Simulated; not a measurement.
# K2NbO3: from a guess to a relaxed structure

The task: take a trial cell of K2NbO3 to zero force and stress.

Program: an electronic-structure code. Level of theory: DFT PBE, scalar-relativistic, plane waves, PAW. These are calculated values, not measurements.

2 further runs of the same task are left out: 1 that didn't finish, 1 set aside as unsound or not needed.

**1. The structure to begin with**

Symmetry: P6/mmm, No. 191, hexagonal system. Conventional cell: a = 5.971 Å, b = 5.971 Å, c = 3.895 Å, α = 90.00°, β = 90.00°, γ = 120.00°. K (site symmetry -6m2) has 6 O at 2.60 Å in its first shell of neighbours. Nb (site symmetry 6/mmm) has 6 K at 3.45 Å and 12 O at 3.56 Å and 2 Nb at 3.89 Å in its first shell of neighbours. Around O (site symmetry mmm) lie 4 K at 2.60 Å and 4 Nb at 3.56 Å.

As a file:

```cif
data_structure
_symmetry_space_group_name_H-M 'P6/mmm'
_symmetry_Int_Tables_number 191
_cell_length_a 5.9709
_cell_length_b 5.9709
_cell_length_c 3.8945
_cell_angle_alpha 90.000
_cell_angle_beta 90.000
_cell_angle_gamma 120.000
_cell_volume 120.24
loop_
_atom_site_label
_atom_site_type_symbol
_atom_site_symmetry_multiplicity
_atom_site_Wyckoff_symbol
_atom_site_fract_x
_atom_site_fract_y
_atom_site_fract_z
_atom_site_occupancy
K1 K 2 c 0.66667 0.33333 0.00000 1
Nb1 Nb 1 a 0.00000 0.00000 0.00000 1
O1 O 3 g 0.50000 0.50000 0.50000 1
```

Recipe of the guess: species swapped into a database cell of YSi2Ru3 (P6/mmm, No. 191), with Nb on the Y sites, K on the Si sites and O on the Ru sites. Its size is a rough estimate.

**2. The guess as it stands, on a coarse mesh**

Input file input.yaml:

```yaml
crystal:
  lattice:
    - [5.97091493, 0.0, 0.0]
    - [-2.98545747, 5.17096401, 0.0]
    - [0.0, 0.0, 3.89450621]
  atoms:
    - { symbol: K, position: [0.66666667, 0.33333333, 0.0] }
    - { symbol: K, position: [0.33333333, 0.66666667, 0.0] }
    - { symbol: Nb, position: [0.0, 0.0, 0.0] }
    - { symbol: O, position: [0.5, 0.5, 0.5] }
    - { symbol: O, position: [0.5, 0.0, 0.5] }
    - { symbol: O, position: [0.0, 0.5, 0.5] }
basis:
  ecutwfc: 420
kpoints:
  mp_grid: { grid: [3, 3, 4] }
hamiltonian:
  xc: pbe
scf:
  occupations: { method: gaussian, width: 0.1 }
  lower_state_search: "off"
output:
  forces: true
  stress: true
  eigenvalues: true
```

On the command line:

```sh
dft run input.yaml --threads 1 --pin off --max-ram 2560MiB --backend cpu --events-out ev --progress --plain --runs-dir out
```

What it wrote (excerpt; [...] marks lines left out):

```text
[...]
SCF converged after 10 iterations
Free energy (F): -9317.080851 eV
[...]
E sigma→0 (E₀):  -9317.031378 eV
Entropy (-TS):   -0.098946 eV (-16.491 meV/atom)
Fermi energy:    4.698954 eV
[...]
--- Forces (eV/Å), atoms counted from 1 ---
  atom   1  K     -0.00000000     0.00000000     0.00000000
  atom   2  K      0.00000000    -0.00000000     0.00000000
  atom   3  Nb     0.00000000     0.00000000     0.00000000
  atom   4  O      0.00000000     0.00000000     0.00000000
  atom   5  O      0.00000000     0.00000000     0.00000000
  atom   6  O      0.00000000    -0.00000000     0.00000000
[...]
--- Stress (GPa, compression-positive) ---
       -1.451081       0.000000       0.000000
       -0.000000      -1.451081       0.000000
        0.000000       0.000000     -10.520336
  P = ⅓ Tr σ = -4.4742 GPa (-44.742 kbar)
--- Band table (eV; the first three rows and the last of 9) ---
[...]
```

Run time: 7.5 s. Hardware: 1 thread of AMD EPYC (Zen 3), shared host; peak memory 0.36 GiB.

The probe gives pressure -4.5 GPa, largest force 0.00 eV/Å, gap on this mesh none (metal). The coarse relaxation is skipped.

**3. Relaxation on the finer mesh**

Input file input.yaml:

```yaml
crystal:
  lattice:
    - [5.97091493, 0.0, 0.0]
    - [-2.98545747, 5.17096401, 0.0]
    - [0.0, 0.0, 3.89450621]
  atoms:
    - { symbol: K, position: [0.66666667, 0.33333333, 0.0] }
    - { symbol: K, position: [0.33333333, 0.66666667, 0.0] }
    - { symbol: Nb, position: [0.0, 0.0, 0.0], spin: 3.19 }
    - { symbol: O, position: [0.5, 0.5, 0.5], spin: 0.38 }
    - { symbol: O, position: [0.5, 0.0, 0.5], spin: 0.38 }
    - { symbol: O, position: [0.0, 0.5, 0.5], spin: 0.38 }
basis:
  ecutwfc: 420
kpoints:
  mp_grid: { grid: [6, 6, 10] }
hamiltonian:
  xc: pbe
scf:
  occupations: { method: gaussian, width: 0.1 }
output:
  forces: true
  stress: true
  eigenvalues: true
  populations: true
  write_density: true
  write_potential: true
  elf: true
  volumetric_format: npy
magnetization:
  spin_polarized: true
relax:
  adjacent_minimum: "off"
  f_tol: 0.01
  max_steps: 80
  cell: { stress_tol: 0.05 }
```

On the command line:

```sh
dft run input.yaml --threads 1 --pin off --max-ram 2560MiB --backend cpu --events-out ev --progress --plain --runs-dir out
```

What it wrote:

```text
Warning: RAYON_NUM_THREADS=1 ignored (pool sized by the plan → 1); use --threads N
Engine: dft, x86_64-unknown-linux-gnu
Pseudopotentials: kind: paw
Pseudopotential: K, paw, valence charge 9, recommended cutoff 420 eV (normal), K.paw
Pseudopotential: Nb, paw, valence charge 13, recommended cutoff 420 eV (normal), Nb.paw
Pseudopotential: O, paw, valence charge 6, recommended cutoff 420 eV (normal), O.paw
Functional definition: PBE
  parameter kappa = 0.804
  parameter beta = 0.06672455060314922
  exchange = pbe_x(kappa = kappa, mu = beta*pi^2/3)
  correlation = pbe_c(beta = beta)
Crystal: 6 atoms, lattice volume = 120.244 Å³
Basis set: ecut = 420 eV, 2317 PW (Γ), exchange–correlation on 80×80×54 points (8 copies of the dense FFT grid, shifted against one another)
Bands: 33, of which v1, the nominal top of the filled ones, is band 25 counted from 1 (24 counted from 0)
Symmetry: 24 space group operations
Space group: P6/mmm (ITA 191), of the structure as read, at distance tolerance 4.9e-5 Å
Magnetic group: BNS 191.233 (UNI 1463), of the structure as read, at distance tolerance 4.9e-5 Å
k-points: 42 of 360
Non-local potential: K, projectors of the file, l = 0: 3, l = 1: 2, l = 2: 2
Non-local potential: Nb, projectors of the file, l = 0: 3, l = 1: 2, l = 2: 2, l = 3: 1
Non-local potential: O, projectors of the file, l = 0: 2, l = 1: 2, l = 2: 1
PAW form: soft (Blöchl's): semilocal exchange-correlation on the pseudo side does not see the compensation charge
PAW one-centre angular grid: K, 110 points (default); XC on 64 Gauss nodes
PAW one-centre angular grid: Nb, 590 points (default); XC on 64 Gauss nodes
PAW one-centre angular grid: O, 110 points (default); XC on 64 Gauss nodes
Initial density: superposition of atomic densities (chi_scale 0.1, normalization cell, long waves kept (reshape's long-wave potential 0.03 eV rms))
Starting moments: Σ|m| = 4.33 μB on 4 of 6 sites
Initial wavefunctions: pseudopotential atomic-orbital guess
Functional: x = pbe(κ = 0.804, μ = 0.2195149727645171), c = pbe(β = 0.06672455060314922)
SCF iter   1: F=—  HF=-9322.047840 eV  |F-HF|=—  |Δ(HF+E_count)|=         —  Δρ=5.94e-2 (↑5.94e-2 ↓5.52e-2)  dr2=1.45e1  dr2_m=3.99e-1  M=4.530 μB ∫|m|=4.654 μB  β_m=0.30  ethr=3.10e-3  ⟨swp⟩=7.3  Hψ=13048  notcnv=0
Mixer restart at iter 1: flushing history
preconditioner: auto → Kerker (q_TF=auto, 2.349 Å⁻¹)  [metal: Δε(μ)=0.004 eV  Ē_g=10.099 eV  σ=0.100 eV  W_gap=0.02  n_scr=26 (ndim 8)  ℏωp=20.6 eV  f_vac=0.000  D(μ)=6.78/eV (n_scr^D=56)]
spin=Collinear: Kerker preconditioning applied to the charge; magnetization (m = ρ↑ − ρ↓) channel mixes plain (no charge-response kernel on spin).
SCF iter   2: F=—  HF=-9318.851829 eV  |F-HF|=—  |Δ(HF+E_count)|=    3.20e0  Δρ=3.24e-2 (↑3.24e-2 ↓2.90e-2)  dr2=4.09e0  dr2_m=3.10e-1  M=4.436 μB ∫|m|=4.692 μB  β_m=0.44  ethr=3.10e-3  ⟨swp⟩=2.2  Hψ=5601  notcnv=0  defer=131
SCF iter   3: F=—  HF=-9317.795603 eV  |F-HF|=—  |Δ(HF+E_count)|=    1.06e0  Δρ=1.64e-2 (↑1.37e-2 ↓1.64e-2)  dr2=1.31e0  dr2_m=1.13e-1  M=4.092 μB ∫|m|=4.616 μB  β_m=0.72  ethr=3.10e-3  ⟨swp⟩=2.5  Hψ=5084  notcnv=0  defer=131
SCF iter   4: F=—  HF=-9318.467759 eV  |F-HF|=—  |Δ(HF+E_count)|=   6.72e-1  Δρ=7.21e-3 (↑6.79e-3 ↓7.21e-3)  dr2=8.49e-1  dr2_m=9.93e-3  M=3.962 μB ∫|m|=4.572 μB  β_m=0.86  ethr=2.66e-3  ⟨swp⟩=3.1  Hψ=5310  notcnv=0  defer=134
SCF iter   5: F=—  HF=-9318.278986 eV  |F-HF|=—  |Δ(HF+E_count)|=   1.89e-1  Δρ=6.10e-3 (↑4.93e-3 ↓6.10e-3)  dr2=1.15e-1  dr2_m=1.39e-2  M=4.256 μB ∫|m|=4.911 μB  β_m=0.93  ethr=1.73e-3  ⟨swp⟩=2.6  Hψ=4107  notcnv=0  defer=131
SCF iter   6: F=—  HF=-9318.339517 eV  |F-HF|=—  |Δ(HF+E_count)|=         —  Δρ=6.49e-3 (↑6.11e-3 ↓6.49e-3)  dr2=2.20e-1  dr2_m=1.81e-2  M=4.585 μB ∫|m|=5.288 μB  β_m=0.93  ethr=2.35e-4  ⟨swp⟩=2.7  Hψ=4730  notcnv=0  defer=125
Mixer restart at iter 6: flushing history
SCF iter   7: F=—  HF=-9318.335425 eV  |F-HF|=—  |Δ(HF+E_count)|=   4.09e-3  Δρ=4.05e-3 (↑4.05e-3 ↓2.99e-3)  dr2=4.73e-2  dr2_m=2.07e-3  M=4.607 μB ∫|m|=5.294 μB  β_m=0.93  ethr=2.35e-4  ⟨swp⟩=2.0  Hψ=5240  notcnv=0  defer=123
SCF iter   8: F=—  HF=-9318.343543 eV  |F-HF|=—  |Δ(HF+E_count)|=   8.12e-3  Δρ=2.31e-3 (↑2.31e-3 ↓1.09e-3)  dr2=4.77e-3  dr2_m=2.22e-3  M=4.560 μB ∫|m|=5.203 μB  β_m=0.93  ethr=9.66e-5  ⟨swp⟩=2.1  Hψ=5155  notcnv=0  defer=115
SCF iter   9: F=—  HF=-9318.349936 eV  |F-HF|=—  |Δ(HF+E_count)|=   6.39e-3  Δρ=1.78e-3 (↑1.78e-3 ↓3.03e-4)  dr2=5.13e-3  dr2_m=9.23e-4  M=4.558 μB ∫|m|=5.168 μB  β_m=0.97  ethr=9.74e-6  ⟨swp⟩=2.0  Hψ=4967  notcnv=0  defer=115
SCF iter  10: F=—  HF=-9318.351435 eV  |F-HF|=—  |Δ(HF+E_count)|=   1.50e-3  Δρ=9.10e-4 (↑7.49e-4 ↓9.10e-4)  dr2=3.96e-4  dr2_m=6.06e-4  M=4.597 μB ∫|m|=5.176 μB  β_m=0.77  ethr=9.74e-6  ⟨swp⟩=2.0  Hψ=4089  notcnv=0  defer=115
SCF iter  11: F=—  HF=-9318.351824 eV  |F-HF|=—  |Δ(HF+E_count)|=   3.89e-4  Δρ=5.24e-4 (↑3.80e-4 ↓5.24e-4)  dr2=2.67e-4  dr2_m=1.85e-4  M=4.671 μB ∫|m|=5.190 μB  β_m=0.99  ethr=8.09e-7  ⟨swp⟩=2.0  Hψ=4404  notcnv=0  defer=115
SCF iter  12: F=—  HF=-9318.351836 eV  |F-HF|=—  |Δ(HF+E_count)|=   1.19e-5  Δρ=1.29e-4 (↑1.29e-4 ↓1.25e-4)  dr2=6.55e-5  dr2_m=7.46e-6  M=4.707 μB ∫|m|=5.190 μB  β_m=1.00  ethr=5.45e-7  ⟨swp⟩=2.0  Hψ=4389  notcnv=0  defer=115
SCF iter  13: F=—  HF=-9318.351862 eV  |F-HF|=—  |Δ(HF+E_count)|=   2.63e-5  Δρ=4.10e-5 (↑4.10e-5 ↓1.89e-5)  dr2=4.38e-6  dr2_m=5.66e-7  M=4.699 μB ∫|m|=5.187 μB  β_m=1.00  ethr=1.34e-7  ⟨swp⟩=2.5  Hψ=4697  notcnv=0  defer=115
SCF iter  14: F=—  HF=-9318.351863 eV  |F-HF|=—  |Δ(HF+E_count)|=   8.72e-7  Δρ=1.92e-5 (↑1.34e-5 ↓1.92e-5)  dr2=7.94e-7  dr2_m=2.05e-7  M=4.699 μB ∫|m|=5.187 μB  β_m=1.00  ethr=8.93e-9  ⟨swp⟩=2.3  Hψ=4881  notcnv=0  defer=115
SCF iter  15: F=—  HF=-9318.351863 eV  |F-HF|=—  |Δ(HF+E_count)|=   1.05e-7  Δρ=4.11e-6 (↑3.32e-6 ↓4.11e-6)  dr2=1.23e-8  dr2_m=1.23e-8  M=4.700 μB ∫|m|=5.187 μB  β_m=1.00  ethr=1.62e-9  ⟨swp⟩=2.0  Hψ=4344  notcnv=0  defer=115
SCF iter  16: F=-9318.351863 eV  HF=-9318.351863 eV  |F-HF|=3.11e-10  |Δ(HF+E_count)|=   9.94e-9  Δρ=9.10e-7 (↑6.71e-7 ↓9.10e-7)  dr2=1.28e-9  dr2_m=3.90e-10  M=4.700 μB ∫|m|=5.187 μB  ethr=2.51e-11  ⟨swp⟩=8.8  Hψ=16687  notcnv=0
SCF 1 converged in 16 iterations: F = -9318.351863 eV  dr2 = 1.28e-9
relax step   1: F+E_penalty+E_count = -9318.35186276 eV  Δ(F+E_penalty+E_count) = +0.000e0 eV  max|allowed force component| = 2.795e-18 eV/Å  Δτ_max = 0.0000 Å  P = -2.080 GPa  Ω = 120.244 Å³  (16 SCF iters, dr2 threshold 1.00e-7 eV, accepted)
[... from here on, the SCF cycles and remarks between the steps are left out ...]
relax step   2: F+E_penalty+E_count = -9318.46488848 eV  Δ(F+E_penalty+E_count) = -1.130e-1 eV  max|allowed force component| = 4.000e-18 eV/Å  Δτ_max = 0.0000 Å  P = +0.011 GPa  Ω = 115.261 Å³  energy of the carried Pulay correction = +1.107e-2 eV  (10 SCF iters, dr2 threshold 6.00e-7 eV, accepted)
relax step   3: F+E_penalty+E_count = -9318.46550747 eV  Δ(F+E_penalty+E_count) = -6.190e-4 eV  max|allowed force component| = 2.313e-18 eV/Å  Δτ_max = 0.0000 Å  P = +0.048 GPa  Ω = 115.431 Å³  energy of the carried Pulay correction = +1.094e-2 eV  (9 SCF iters, dr2 threshold 1.89e-7 eV, accepted)
relax step   4: F+E_penalty+E_count = -9318.46519661 eV  Δ(F+E_penalty+E_count) = +3.109e-4 eV  max|allowed force component| = 2.783e-18 eV/Å  Δτ_max = 0.0000 Å  P = -0.000 GPa  Ω = 115.636 Å³  energy of the carried Pulay correction = +1.058e-2 eV  (9 SCF iters, dr2 threshold 1.00e-8 eV, accepted)
relax step   5: F+E_penalty+E_count = -9318.45936206 eV  Δ(F+E_penalty+E_count) = +5.835e-3 eV  max|allowed force component| = 3.373e-18 eV/Å  Δτ_max = 0.0000 Å  P = -0.097 GPa  Ω = 115.636 Å³  stress off target by 2.20e-1 GPa  SCF on the basis re-selected at this cell (its energy is not comparable with the rows above)  (12 SCF iters)
relax step   6: F+E_penalty+E_count = -9318.45998093 eV  Δ(F+E_penalty+E_count) = -6.189e-4 eV  max|allowed force component| = 1.156e-18 eV/Å  Δτ_max = 0.0000 Å  P = +0.003 GPa  Ω = 115.438 Å³  energy of the carried Pulay correction = +4.618e-4 eV  (8 SCF iters, dr2 threshold 1.21e-7 eV, accepted)
relax step   7: F+E_penalty+E_count = -9318.45953252 eV  Δ(F+E_penalty+E_count) = +4.484e-4 eV  max|allowed force component| = 1.397e-18 eV/Å  Δτ_max = 0.0000 Å  P = -0.001 GPa  Ω = 115.438 Å³  stress off target by 2.77e-3 GPa  SCF on the basis re-selected at this cell (its energy is not comparable with the rows above)  (9 SCF iters)
basis re-selected at this cell: Δ(F+E_penalty+E_count) = +4.484e-4 eV, ΔP = -0.004 GPa vs the last step (what re-selecting the basis moved, of the pressure what is left beyond the Pulay correction that the steps carried, after the strain that the cell walked since its last selection, with what the two solves' SCF thresholds leave and, on support functions, any second-order correction that the steps lacked; it is no measure of the basis error at this ecutwfc). This SCF's stress stands 2.77e-3 GPa from its target on what of the cell is left free (relax.cell.stress_tol is 5.00e-2 GPa) and its largest allowed force component is 1.40e-18 eV/Å (relax.f_tol is 1.00e-2 eV/Å): within both
SCF converged after 9 iterations
Magnetization: 4.8048 μB (26.9024 up, 22.0976 down)
Absolute magnetization: 5.1296 μB (∫|ρ↑−ρ↓|, with the PAW one-centre terms)
Spin contamination: 0.2334 ħ² per cell (⟨S²⟩ above its minimum at these occupations)
Per-site moments (μB) at R_I (Å): [(0.025150300496493003, 1.0441841503973646), (0.025150300496492976, 1.0441841503973646), (2.8346548884834877, 1.432636660501669), (0.43753827052966515, 1.0441841503973646), (0.43753827052966526, 1.0441841503973646), (0.4375382705296656, 1.0441841503973648)]
Free energy (F): -9318.459533 eV
Harris-Foulkes:  -9318.459533 eV  (|F-HF|=0.00e0)
Internal energy: -9318.423923 eV  (E = F + TS)
E sigma→0 (E₀):  -9318.441728 eV
Entropy (-TS):   -0.035610 eV (-5.935 meV/atom)
Fermi energy:    5.049209 eV
--- Per-component energies (eV) ---
  E_band       = -405.291001
  E_kinetic    = 1411.667572
  E_local      = -3060.161698  (includes V_loc(G=0)·N_el)
  E_nonlocal   = 298.390230
  E_hartree    = 1014.809507
  E_xc         = -659.169802
  E_vxc        = -814.106458  (∫ρ·V_xc dr)
  E_paw        = -5110.308185  (= ΣΔE_a)
  E_vpaw       = -270.706538  (= ΣTr[D̂ρ^β])
  E_aug_tail   = 0.006890  (compensation charges beyond the density's cutoff)
  E_ewald      = -3213.658436
  E_smearing   = -0.035610  (= −TS)
  E_closure    = -0.000000  (closes the sum)
  Σ components = -9318.459533   (vs F -9318.459533, Δ=0.00e0)
--- Forces (eV/Å), atoms counted from 1 ---
  atom   1  K     -0.00000000     0.00000000    -0.00000000
  atom   2  K      0.00000000     0.00000000     0.00000000
  atom   3  Nb     0.00000000    -0.00000000     0.00000000
  atom   4  O      0.00000000     0.00000000     0.00000000
  atom   5  O      0.00000000     0.00000000     0.00000000
  atom   6  O     -0.00000000     0.00000000     0.00000000
  max |Σ_I F_I| component: 2.89e-19 eV/Å
--- Stress (GPa, compression-positive) ---
        0.000075      -0.000000      -0.000000
       -0.000000       0.000075      -0.000000
       -0.000000      -0.000000      -0.002766
  P = ⅓ Tr σ = -0.0009 GPa (-0.009 kbar)
--- Band table (eV; the first three rows and the last of 84) ---
  k-point 0 ↑: bands = ["-51.1770", "-27.3541", "-27.2981", "-27.2981", "-22.2645", "-22.1400", "-11.0558", "-10.9923", "-10.9923", "-5.7818", "-5.7818", "-5.6699", "-5.6699", "-5.6656", "-5.4138", "2.0201", "2.9704", "3.1795", "3.1795", "4.0517", "4.0517", "4.1377", "4.1377", "4.5507", "4.6072", "4.6481", "4.6481", "4.7873", "5.2287", "5.2287", "10.4616", "10.4616", "13.4966"]
[... 3 lines left out ...]
--- Relaxed structure (5 steps of the walk, 5 accepted, 2 SCFs on fresh bases) ---
  F+E_penalty+E_count = -9318.45953252 eV   max|allowed force component| = 1.397e-18 eV/Å   (the final SCF, on the basis selected at the relaxed cell)
  cell:  # Å, volume = 115.4379 Å³
    - [6.015513902484111, 2.9083136635820474e-9, 3.106455755307111e-34]
    - [-3.0077569537607287, 5.20958785491555, -4.243497480083213e-34]
    - [2.0261737743003996e-34, -2.026173774300399e-34, 3.6835997555199413]
  atoms:
    - { symbol: K, position: [0.6666666666666665, 0.3333333333333333, 1.0691058840368783e-50] }
    - { symbol: K, position: [0.3333333333333333, 0.6666666666666666, 0.0] }
    - { symbol: Nb, position: [-1.2321449752862965e-35, 4.582083057257787e-35, 0.0] }
    - { symbol: O, position: [0.5, 0.5, 0.5] }
    - { symbol: O, position: [0.49999999999999994, 1.9446584174625354e-35, 0.5] }
    - { symbol: O, position: [-7.117943808460898e-36, 0.5000000000000001, 0.5] }
--- Löwdin populations: 6 sites ---
  site symbol       q [e]    m [muB]
     0      K      8.2064     0.0234
     1      K      8.2064     0.0234
     2     Nb     12.1947     3.3534
     3      O      6.7004     0.4595
     4      O      6.7004     0.4595
     5      O      6.7004     0.4595
  spilling = 0.005942 (of n_electrons = 49.000000)
```

Wall time 5.9 min (1 thread of AMD EPYC (Zen 3), shared host); peak memory 0.6 GiB.

Relaxation path:

| step | E - E(step 1) (eV/cell) | largest force component (eV/Å) | pressure (GPa) | volume (Å³) |
| --- | --- | --- | --- | --- |
| 1 | 0.0000 | 0.0000 | -2.08 | 120.24 |
| 2 | -0.1130 | 0.0000 | 0.01 | 115.26 |
| 3 | -0.1136 | 0.0000 | 0.05 | 115.43 |
| 4 | -0.1133 | 0.0000 | 0.00 | 115.64 |
| 5 | -0.1075 | 0.0000 | -0.10 | 115.64 |
| 6 | -0.1081 | 0.0000 | 0.00 | 115.44 |
| 7 | -0.1077 | 0.0000 | 0.00 | 115.44 |

Step 1 is the start. Steps 5, 7 each repeat the geometry before them on a plane-wave basis chosen anew, so the energy can jump there without any move.

|  | before | after | change |
| --- | --- | --- | --- |
| a (Å) | 5.971 | 6.016 | +0.7 % |
| b (Å) | 5.971 | 6.016 | +0.7 % |
| c (Å) | 3.895 | 3.684 | -5.4 % |
| volume (Å³/atom) | 20.04 | 19.24 | -4.0 % |
| shortest distance (Å) | 2.601 | 2.531 | -2.7 % |
| space group (0.01 Å) | P6/mmm | P6/mmm | same |

The run keeps the 24 symmetry operations of the start, so it could not have lowered the symmetry.

Site by site:

| atom | moment in the atom's sphere (μB) | Löwdin electrons |
| --- | --- | --- |
| K1 | 0.03 | 8.21 |
| K2 | 0.03 | 8.21 |
| Nb3 | 2.83 | 12.19 |
| O4 | 0.44 | 6.70 |
| O5 | 0.44 | 6.70 |
| O6 | 0.44 | 6.70 |

The Löwdin counts miss 0.29 of the 49 electrons, which the atomic orbitals do not span, so they are no charges.

Density in a lattice plane of the grid's cell (edges 6.02 and 6.02 Å, at 0.000 of the third edge), which holds K and Nb.

Values in e/Å³, 12 rows by 12 columns:
```
4.31 1.37 0.16 0.05 0.05 0.10 0.09 0.05 0.05 0.16 1.24 4.29
0.66 0.16 0.05 0.10 0.47 0.86 0.44 0.09 0.05 0.15 0.63 1.24
0.09 0.05 0.10 0.94 3.12 3.14 0.90 0.09 0.05 0.09 0.15 0.16
0.04 0.05 0.47 3.12 4.18 3.12 0.49 0.05 0.04 0.05 0.05 0.05
0.04 0.10 0.86 3.14 3.12 0.87 0.10 0.04 0.05 0.09 0.09 0.05
0.04 0.09 0.44 0.90 0.49 0.10 0.04 0.10 0.49 0.90 0.44 0.09
0.04 0.05 0.09 0.09 0.05 0.04 0.10 0.87 3.12 3.14 0.86 0.10
0.04 0.05 0.05 0.05 0.04 0.05 0.49 3.12 4.18 3.12 0.47 0.05
0.09 0.16 0.15 0.09 0.05 0.09 0.90 3.14 3.12 0.94 0.10 0.05
0.66 1.24 0.63 0.15 0.05 0.09 0.44 0.86 0.47 0.10 0.05 0.16
4.31 4.29 1.24 0.16 0.05 0.05 0.09 0.10 0.05 0.05 0.16 1.37
4.17 4.31 0.66 0.09 0.04 0.04 0.04 0.04 0.04 0.09 0.66 4.31
```
Columns run along the first of these edges and rows up along the second, over one cell in 12 and 12 even steps from the bottom left corner. Atoms in the plane (fractional): K at (0.67, 0.33), K at (0.33, 0.67), Nb at (1.00, 0.00).

ELF in the same plane.

Ten even steps from '0' (0.01) to '9' (0.88):
```
578642100000000001247875
886421000112100001357888
753210025777630001346788
421001489999851001234555
210015999999951001222332
000059997799840001111111
000389976899610000000000
000489989996200000000000
001589999961000013553100
000378987410001478987300
000135531000016999998510
000000000000269998998400
000000000001699867998300
011111110004899779995000
223322210015999999951001
455543210015899998410012
788764310003677752001235
888875310000121100012468
557874210000000000124687
048863210000000001236884
```
Columns run along the first of these edges and rows up along the second, over one cell in 24 and 20 even steps from the bottom left corner. Atoms in the plane (fractional): K at (0.67, 0.33), K at (0.33, 0.67), Nb at (1.00, 0.00).

Both are smooth fields of the valence electrons: close to the nuclei they are not physical.

Spin density (up less down) in a lattice plane of the grid's cell (edges 6.02 and 6.02 Å, at 0.000 of the third edge), which holds K and Nb.

Values in e/Å³, 12 rows by 12 columns:
```
0.59 0.42 0.11 0.02 0.00 0.00 0.00 0.00 0.02 0.10 0.43 0.60
0.29 0.11 0.03 0.01 0.00 0.00 0.00 0.01 0.03 0.10 0.29 0.43
0.06 0.02 0.01 0.00 0.01 0.01 0.00 0.01 0.02 0.06 0.10 0.10
0.01 0.00 0.00 0.01 0.01 0.01 0.00 0.00 0.01 0.02 0.03 0.02
0.00 0.00 0.00 0.01 0.01 0.00 0.00 0.00 0.00 0.01 0.01 0.00
0.00 0.00 0.00 0.00 0.00 0.00 0.00 0.00 0.00 0.00 0.00 0.00
0.00 0.00 0.01 0.01 0.00 0.00 0.00 0.00 0.01 0.01 0.00 0.00
0.01 0.02 0.03 0.02 0.01 0.00 0.00 0.01 0.01 0.01 0.00 0.00
0.06 0.10 0.10 0.06 0.02 0.01 0.00 0.01 0.01 0.00 0.01 0.02
0.29 0.43 0.29 0.10 0.03 0.01 0.00 0.00 0.00 0.01 0.03 0.11
0.59 0.60 0.43 0.10 0.02 0.00 0.00 0.00 0.00 0.02 0.11 0.42
0.59 0.59 0.29 0.06 0.01 0.00 0.00 0.00 0.01 0.06 0.29 0.59
```
Columns run along the first of these edges and rows up along the second, over one cell in 12 and 12 even steps from the bottom left corner. Atoms in the plane (fractional): K at (0.67, 0.33), K at (0.33, 0.67), Nb at (1.00, 0.00).

The highest ELF values outside the cores: 0.88 beside O, off the lines to its neighbours, 0.7 Å from O.

(Part 1 of 2 ends here.)
